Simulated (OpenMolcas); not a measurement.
# Rh²⁺ among point charges: CASSCF and CASPT2 levels and susceptibility, part 2 of 2

How does a field of 2 point charges split the states of Rh²⁺, and what χT follows?

OpenMolcas 26.06; ANO-RCC-VDZP, DKH2, active space 7 electrons in 5 orbitals (4d), orbitals: per spin and parity. Surroundings: 2 point charges of -1 e arranged as a linear pair (D∞h), 2.08 Å from the ion. The steps go on from the part before.

## Step 6: CASPT2: IPEA 0.25, imaginary shift 0.1 (closed shells correlated: 4s 4p)

Contents of a.inp:

```
>>> COPY JOB001 $Project.JobIph
&CASPT2
Multistate=10 1 2 3 4 5 6 7 8 9 10
NoMult
Frozen=8 6
IPEA=0.25
Imaginary=0.1
MaxIter=60
WThr=0.0 0.3 0.05
PrWF=0.5
NoMix
>>> COPY JOB002 $Project.JobIph
&CASPT2
Multistate=40 1 2 3 4 5 6 7 8 9 10 11 12 13 14 15 16 17 18 19 20 21 22
23 24 25 26 27 28 29 30 31 32 33 34 35 36 37 38 39 40
NoMult
Frozen=8 6
IPEA=0.25
Imaginary=0.1
MaxIter=60
WThr=0.0 0.3 0.05
PrWF=0.5
NoMix
```

What it wrote:

```text
Orbital specifications:
      -----------------------

      Symmetry species                           1   2
                                                ag  au
      Frozen orbitals                            8   6
      Inactive orbitals                          1   3
      Active orbitals                            5   0
      Secondary orbitals                         7  13
      Deleted orbitals                           0   0
      Number of basis functions                 21  22
Type of calculation                        SS-CASPT2
      Fock operator                              state-specific
      IPEA shift                                 0.25
      Real shift                                 0.00
      Imaginary shift                            0.10
      The input orbitals will be transformed to quasi-canonical
Reference energy:       -4780.6501410003
      E2 (Non-variational):      -0.3266788115
      Shift correction:          -0.0001964879
      E2 (Variational):          -0.3268752994
      Total energy:           -4780.9770162997
      Residual norm:              0.0000003200
      Reference weight:           0.93197
      Contributions to the CASPT2 correlation energy
      Active & Virtual Only:         -0.1347714164
      One Inactive Excited:          -0.1367319132
      Two Inactive Excited:          -0.0551754819
Reference energy:       -4780.6501410003
      E2 (Non-variational):      -0.3266788131
      Shift correction:          -0.0001964879
      E2 (Variational):          -0.3268753011
      Total energy:           -4780.9770163013
      Residual norm:              0.0000003200
      Reference weight:           0.93197
      Contributions to the CASPT2 correlation energy
      Active & Virtual Only:         -0.1347714168
      One Inactive Excited:          -0.1367319144
      Two Inactive Excited:          -0.0551754819
::    CASPT2 Root  1     Total energy:  -4780.97701630
::    CASPT2 Root  2     Total energy:  -4780.97701630
::    CASPT2 Root  3     Total energy:  -4780.97467906
::    CASPT2 Root  4     Total energy:  -4780.96662052
::    CASPT2 Root  5     Total energy:  -4780.96662051
::    CASPT2 Root  6     Total energy:  -4780.95941398
::    CASPT2 Root  7     Total energy:  -4780.95941365
::    CASPT2 Root  8     Total energy:  -4780.92728845
::    CASPT2 Root  9     Total energy:  -4780.89260333
::    CASPT2 Root 10     Total energy:  -4780.89260332
Orbital specifications:
      -----------------------

      Symmetry species                           1   2
                                                ag  au
      Frozen orbitals                            8   6
      Inactive orbitals                          1   3
      Active orbitals                            5   0
      Secondary orbitals                         7  13
      Deleted orbitals                           0   0
      Number of basis functions                 21  22
Type of calculation                        SS-CASPT2
      Fock operator                              state-specific
      IPEA shift                                 0.25
      Real shift                                 0.00
      Imaginary shift                            0.10
      The input orbitals will be transformed to quasi-canonical
Reference energy:       -4780.5885806936
      E2 (Non-variational):      -0.3269133587
      Shift correction:          -0.0001748999
      E2 (Variational):          -0.3270882586
      Total energy:           -4780.9156689522
      Residual norm:              0.0000000684
      Reference weight:           0.93352
      Contributions to the CASPT2 correlation energy
      Active & Virtual Only:         -0.1341009293
      One Inactive Excited:          -0.1367223417
      Two Inactive Excited:          -0.0560900877
Reference energy:       -4780.5885806936
      E2 (Non-variational):      -0.3269156577
      Shift correction:          -0.0001749428
      E2 (Variational):          -0.3270906005
      Total energy:           -4780.9156712941
      Residual norm:              0.0000000684
      Reference weight:           0.93352
      Contributions to the CASPT2 correlation energy
      Active & Virtual Only:         -0.1341023936
      One Inactive Excited:          -0.1367231280
      Two Inactive Excited:          -0.0560901361
::    CASPT2 Root  1     Total energy:  -4780.91566895
::    CASPT2 Root  2     Total energy:  -4780.91567129
::    CASPT2 Root  3     Total energy:  -4780.91994389
::    CASPT2 Root  4     Total energy:  -4780.91994389
::    CASPT2 Root  5     Total energy:  -4780.91631206
::    CASPT2 Root  6     Total energy:  -4780.91369712
::    CASPT2 Root  7     Total energy:  -4780.91111578
::    CASPT2 Root  8     Total energy:  -4780.91111587
::    CASPT2 Root  9     Total energy:  -4780.91221204
::    CASPT2 Root 10     Total energy:  -4780.91221204
::    CASPT2 Root 11     Total energy:  -4780.90666498
::    CASPT2 Root 12     Total energy:  -4780.90674310
::    CASPT2 Root 13     Total energy:  -4780.90419621
::    CASPT2 Root 14     Total energy:  -4780.90419622
::    CASPT2 Root 15     Total energy:  -4780.89826746
::    CASPT2 Root 16     Total energy:  -4780.89824401
::    CASPT2 Root 17     Total energy:  -4780.88960689
::    CASPT2 Root 18     Total energy:  -4780.88960681
::    CASPT2 Root 19     Total energy:  -4780.89085891
::    CASPT2 Root 20     Total energy:  -4780.89085694
::    CASPT2 Root 21     Total energy:  -4780.88566299
::    CASPT2 Root 22     Total energy:  -4780.87329396
::    CASPT2 Root 23     Total energy:  -4780.87337070
::    CASPT2 Root 24     Total energy:  -4780.88114519
::    CASPT2 Root 25     Total energy:  -4780.88114519
::    CASPT2 Root 26     Total energy:  -4780.87480215
::    CASPT2 Root 27     Total energy:  -4780.85670307
::    CASPT2 Root 28     Total energy:  -4780.85670306
::    CASPT2 Root 29     Total energy:  -4780.83432470
::    CASPT2 Root 30     Total energy:  -4780.83264323
```

Time for this run: 3.3 s (1 thread, shared host).

SS-CASPT2: lowest energy less the reference's lowest, -0.3269 hartree; reference weights 0.925 to 0.934.

States without spin-orbit coupling:

```csv
state,degeneracy,E (cm-1),free-ion L (%)
4Phi,2,0,F (100)
4Sigma,1,513,F (79)
4Pi,2,2282,F (93)
4Delta,2,3863,F (100)
4Sigma,1,10914,P (79)
2Pi,2,12526,G (53)
2Sigma,1,13323,G (98)
2Delta,2,13464,G (71)
2Sigma,1,13897,H (86)
2Pi,2,14223,G (43)
2Phi,2,14463,G (83)
2Delta,2,15432,H (56)
2Pi,2,15982,P (59)
2Gamma,2,17286,G (93)
4Pi,2,18527,P (93)
2Delta,2,18910,D (55)
2Phi,2,19184,H (79)
2Sigma,1,20050,P (91)
2Pi,2,21041,D (81)
2Sigma,1,22433,D (100)
2Gamma,2,22756,H (93)
2H,2,26406,H (100)
2Sigma,1,31317,F (87)
2Delta,2,31686,F (80)
```

With spin-orbit coupling:

```json
{"E (cm-1)": "0", "Degeneracy": "2", "2S+1": "4", "g": "0.00 0.00 11.98"}
{"E (cm-1)": "1080", "Degeneracy": "2", "2S+1": "4", "g": "0.00 0.00 8.16"}
{"E (cm-1)": "1320", "Degeneracy": "2", "2S+1": "4", "g": "1.77 6.22 6.22"}
{"E (cm-1)": "1610", "Degeneracy": "2", "2S+1": "4", "g": "0.00 0.00 5.18"}
{"E (cm-1)": "2050", "Degeneracy": "2", "2S+1": "4", "g": "0.00 0.00 4.94"}
{"E (cm-1)": "3320", "Degeneracy": "2", "2S+1": "4", "g": "0.00 0.00 6.85"}
{"E (cm-1)": "3390", "Degeneracy": "2", "2S+1": "4", "g": "0.00 0.00 1.23"}
{"E (cm-1)": "4250", "Degeneracy": "2", "2S+1": "4", "g": "0.00 0.00 3.32"}
{"E (cm-1)": "4420", "Degeneracy": "2", "2S+1": "4", "g": "0.89 4.44 4.44"}
{"E (cm-1)": "4820", "Degeneracy": "2", "2S+1": "4", "g": "0.00 0.00 9.80"}
{"E (cm-1)": "5460", "Degeneracy": "2", "2S+1": "4", "g": "2.58 2.58 3.02"}
{"E (cm-1)": "6200", "Degeneracy": "2", "2S+1": "4", "g": "0.00 0.00 6.19"}
{"E (cm-1)": "7030", "Degeneracy": "2", "2S+1": "4", "g": "0.00 0.00 2.30"}
{"E (cm-1)": "7400", "Degeneracy": "2", "2S+1": "4", "g": "0.20 0.20 1.65"}
{"E (cm-1)": "12270", "Degeneracy": "2", "2S+1": "4", "g": "0.00 0.00 5.53"}
{"E (cm-1)": "12620", "Degeneracy": "2", "2S+1": "4", "g": "1.90 3.87 3.87"}
{"E (cm-1)": "13340", "Degeneracy": "2", "2S+1": "2", "g": "0.00 0.00 3.82"}
{"E (cm-1)": "14060", "Degeneracy": "2", "2S+1": "2", "g": "1.35 4.15 4.15"}
{"E (cm-1)": "14420", "Degeneracy": "2", "2S+1": "2", "g": "0.00 0.00 5.94"}
{"E (cm-1)": "14780", "Degeneracy": "2", "2S+1": "2", "g": "0.68 3.64 3.64"}
{"E (cm-1)": "15440", "Degeneracy": "2", "2S+1": "2", "g": "0.00 0.00 8.00"}
{"E (cm-1)": "15830", "Degeneracy": "2", "2S+1": "2", "g": "0.00 0.00 3.51"}
{"E (cm-1)": "16780", "Degeneracy": "2", "2S+1": "2", "g": "0.00 0.00 3.14"}
{"E (cm-1)": "16900", "Degeneracy": "2", "2S+1": "2", "g": "0.00 0.00 5.29"}
```

Powder χT (cm³ K/mol): 4.49 at 2 K, 4.49 at 5 K, 4.50 at 10 K, 4.51 at 20 K, 4.55 at 50 K, 4.62 at 100 K, 4.69 at 150 K, 4.75 at 200 K, 4.81 at 250 K, 4.87 at 300 K.

## Step 7: The methods side by side

A. CASSCF
B. SS-CASPT2, IPEA 0.25, imaginary shift 0.1 (closed shells correlated: 4s 4p)

```csv
method,ground state,first state of that spin (cm-1),first gap with spin-orbit (cm-1),χT at 300 K
A,4Phi,4Sigma 1008,1038.2,4.89
B,4Phi,4Sigma 513,1083.6,4.87
```

## Step 8: Outcome

The summary covers parts 1 to 2.

```
                                            quantity                                                                        value
                                              method  SS-CASPT2, IPEA 0.25, imaginary shift 0.1 (closed shells correlated: 4s 4p)
                              spin-free ground state                                             4Phi, 2-fold in its orbital part
first state of the same spin within the active space                                                           4Sigma at 513 cm⁻¹
                                        lowest level                                                2-fold, g = 0.00, 0.00, 11.98
                                          next level                                                                  1083.6 cm⁻¹
                                         χT at 300 K                                                               4.87 cm³ K/mol
                           effective moment at 300 K                                                                      6.24 μB
```

Cost by method:

```csv
method,time of its own steps,time with the reference
A. CASSCF,11 s,11 s
"B. SS-CASPT2, IPEA 0.25, imaginary shift 0.1, +4s 4p",3.3 s,14 s
```

Times are of one thread on a shared host.

What this shows: The spin-free ground state (4Phi) comes to 100 % from free-ion F terms and keeps the highest spin of the shell. χT at 300 K is 4.87, against 1.88 cm³ K/mol for the spin alone, so orbital moment adds to it. An active space of the d shell alone favours high spin; real ions in strong fields can be low spin. CASPT2 does not keep the components of a term degenerate, and the means are used. The field of point charges can differ much from that of real complexes. With metal d orbitals alone active, the gaps between spin states are rough; where two lie within a few thousand cm-1, their order is open. Point charges carry no covalency, so the field is a model and not that of real ligands.

Time and hardware: of two timed runs behind this, the shorter took 3.3 s of wall time and the longer 11 s, on one thread (processor not recorded).
